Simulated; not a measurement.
# Cs2W3SeO12: from the listed structure to its properties

This session takes Cs2W3SeO12 and sets out to find the equilibrium cell.

Method: DFT PBE, scalar-relativistic, plane waves, PAW.

### 1 Starting point

The structure is hexagonal, space group P6_3 (No. 173). The conventional cell has a = 7.258 Å, b = 7.258 Å, c = 12.529 Å, α = 90.00°, β = 90.00°, γ = 120.00°. Cs (site symmetry 3) has 6 O at 3.00 to 3.14 Å in its first shell of neighbours. Cs (site symmetry 3) is surrounded by 15 O at 3.14 to 3.80 Å. W (site symmetry 1) has 6 O at 1.67 to 2.12 Å in its first shell of neighbours. Se (site symmetry 3) has 3 O at 1.71 Å in its first shell of neighbours. Around O (site symmetry 1) lie 1 Se at 1.71 Å and 1 W at 2.12 Å. Around O (site symmetry 1) lie 2 W at 1.86 to 1.99 Å. O (site symmetry 1) is surrounded by 2 W at 1.85 to 1.98 Å. O (site symmetry 1) is surrounded by 1 W at 1.67 Å.

As a file:

```xyz
36
Lattice="7.2580 0.0000 0.0000 -3.6290 6.2856 0.0000 0.0000 0.0000 12.5291" Properties=species:S:1:pos:R:3 pbc="T T T"
Cs    3.6290    2.0952    2.7727
Cs    0.0000    4.1904    1.1856
Cs    0.0000    4.1904    9.0372
Cs    3.6290    2.0952    7.4502
W     3.4954    4.1585   11.2082
W    -1.8536    5.1064    4.9436
W     0.1336    2.1271    4.9436
W     1.7201    5.3377    4.9436
W     5.4826    1.1792   11.2082
W     1.9089    0.9479   11.2082
Se    0.0000    0.0000    8.4805
Se    0.0000    0.0000    2.2160
O     5.9073    0.7953    9.1674
O     2.2649    5.5135    2.9028
O     0.0134    1.5674    2.9028
O     3.6156    4.7182    9.1674
O     1.3641    0.7721    9.1674
O    -2.2783    5.4903    2.9028
O     4.9415    2.8853   10.7125
O    -0.0280    5.7221    4.4480
O     1.3405    3.4488    4.4480
O     2.2885    2.8368   10.7125
O     3.6570    0.5635   10.7125
O    -1.3125    3.4003    4.4480
O     3.6008    4.7290    5.0369
O    -2.2950    5.4829   11.3015
O     2.2668    5.5317   11.3015
O     1.3622    0.7539    5.0369
O     5.9240    0.8028    5.0369
O     0.0282    1.5567   11.3015
O    -1.5039    5.0075    6.5742
O     2.1694    1.2014    0.3096
O     3.5847    3.8062    0.3096
O     0.0443    2.4794    6.5742
O     1.4596    5.0842    6.5742
O     5.1329    1.2781    0.3096
```

(A quick probe on a coarse mesh, which set the mesh and smearing, is not shown.)

### 3 Rough relaxation on the coarse mesh

Input file input.yaml:

```yaml
crystal:
  lattice:
    - [7.258, 0.0, 0.0]
    - [-3.629, 6.28561238, 0.0]
    - [0.0, 0.0, 12.5291]
  atoms:
    - { symbol: Cs, position: [0.66666667, 0.33333333, 0.221298] }
    - { symbol: Cs, position: [0.33333333, 0.66666667, 0.094631] }
    - { symbol: Cs, position: [0.33333333, 0.66666667, 0.721298] }
    - { symbol: Cs, position: [0.66666667, 0.33333333, 0.594631] }
    - { symbol: W, position: [0.812392, 0.661585, 0.894572] }
    - { symbol: W, position: [0.150807, 0.812392, 0.394572] }
    - { symbol: W, position: [0.187608, 0.338415, 0.394572] }
    - { symbol: W, position: [0.661585, 0.849193, 0.394572] }
    - { symbol: W, position: [0.849193, 0.187608, 0.894572] }
    - { symbol: W, position: [0.338415, 0.150807, 0.894572] }
    - { symbol: Se, position: [0.0, 0.0, 0.676868] }
    - { symbol: Se, position: [0.0, 0.0, 0.176868] }
    - { symbol: O, position: [0.877165, 0.126528, 0.731688] }
    - { symbol: O, position: [0.750637, 0.877165, 0.231688] }
    - { symbol: O, position: [0.126528, 0.249363, 0.231688] }
    - { symbol: O, position: [0.873472, 0.750637, 0.731688] }
    - { symbol: O, position: [0.249363, 0.122835, 0.731688] }
    - { symbol: O, position: [0.122835, 0.873472, 0.231688] }
    - { symbol: O, position: [0.910347, 0.459033, 0.855011] }
    - { symbol: O, position: [0.451314, 0.910347, 0.355011] }
    - { symbol: O, position: [0.459033, 0.548686, 0.355011] }
    - { symbol: O, position: [0.540967, 0.451314, 0.855011] }
    - { symbol: O, position: [0.548686, 0.089653, 0.855011] }
    - { symbol: O, position: [0.089653, 0.540967, 0.355011] }
    - { symbol: O, position: [0.872286, 0.752346, 0.402019] }
    - { symbol: O, position: [0.11994, 0.872286, 0.902019] }
    - { symbol: O, position: [0.752346, 0.88006, 0.902019] }
    - { symbol: O, position: [0.247654, 0.11994, 0.402019] }
    - { symbol: O, position: [0.88006, 0.127714, 0.402019] }
    - { symbol: O, position: [0.127714, 0.247654, 0.902019] }
    - { symbol: O, position: [0.19113, 0.796667, 0.524711] }
    - { symbol: O, position: [0.394463, 0.19113, 0.024711] }
    - { symbol: O, position: [0.796667, 0.605537, 0.024711] }
    - { symbol: O, position: [0.203333, 0.394463, 0.524711] }
    - { symbol: O, position: [0.605537, 0.80887, 0.524711] }
    - { symbol: O, position: [0.80887, 0.203333, 0.024711] }
basis:
  ecutwfc: 420
kpoints:
  mp_grid: { grid: [3, 3, 2] }
hamiltonian:
  xc: pbe
scf:
  occupations: { method: gaussian, width: 0.1 }
output:
  forces: true
  stress: true
  eigenvalues: true
relax:
  adjacent_minimum: "off"
  f_tol: 0.05
  max_steps: 80
  cell: { stress_tol: 0.5 }
```

The run is started by

```sh
$ dft run input.yaml --threads 8 --pin off --max-ram 22528MiB --backend cpu --events-out ev --progress --plain --runs-dir out
```

The session goes on with these runs: the relaxation.

Before running it: what results should come out? Wanted: relaxed cell; volume; formation energy.

As calculated:

| quantity | value |
| --- | --- |
| relaxed cell | a = 7.336 Å, b = 7.336 Å, c = 13.212 Å, α = 90.00°, β = 90.00°, γ = 120.00° |
| space group (0.01 Å) | P6_3 (No. 173) |
| volume | 17.11 Å³/atom |
| formation energy (elements from runs with the same settings, not shown) | -2.00 eV/atom |

What this shows: The relaxed volume is 7.7 % larger than at the start. The shape changed too: the edges of the input's cell moved by +1.1, +1.1, +5.5 %. Against the measured lattice constant a of Cs2W3SeO12, 7.258 Å (293 K; “Structural characterization of quaternary selenites of tungsten(VI), A 2W3SeO12 (A = NH4, Cs, Rb, K or Tl)”, 2021, pmc:8025859), the calculated 7.336 Å is off by +1.1 %. Against the measured lattice constant c of Cs2W3SeO12, 12.5291 Å (293 K; “Structural characterization of quaternary selenites of tungsten(VI), A 2W3SeO12 (A = NH4, Cs, Rb, K or Tl)”, 2021, pmc:8025859), the calculated 13.212 Å is off by +5.5 %. So large a difference can come from the functional (as between layers that it hardly binds), but also from another choice of axes, another phase or a misread value. That is the cell relaxed with PBE, without thermal expansion or zero-point motion. This level has no dispersion term, which layered crystals need along their stacking axis. These runs have no spin-orbit coupling; with W it would split and shift bands.

**Sources of the measured values.**

From “Structural characterization of quaternary selenites of tungsten(VI), A 2W3SeO12 (A = NH4, Cs, Rb, K or Tl)”, 2021, pmc:8025859, for a bulk crystal of Cs2W3SeO12 at 293 K: lattice constant a 7.258 ± 0.0003 Å; lattice constant c 12.5291 ± 0.0005 Å.

Wall times with 36 atoms in the input: PBE single point, 14 s; PBE cell relaxation (2 runs), 2.1 to 4.5 min each. They ran on 8 threads of Intel Xeon Platinum 8375C (Ice Lake). Each time covers all that its run computed. The hosts were shared with other jobs. The program was a development build.
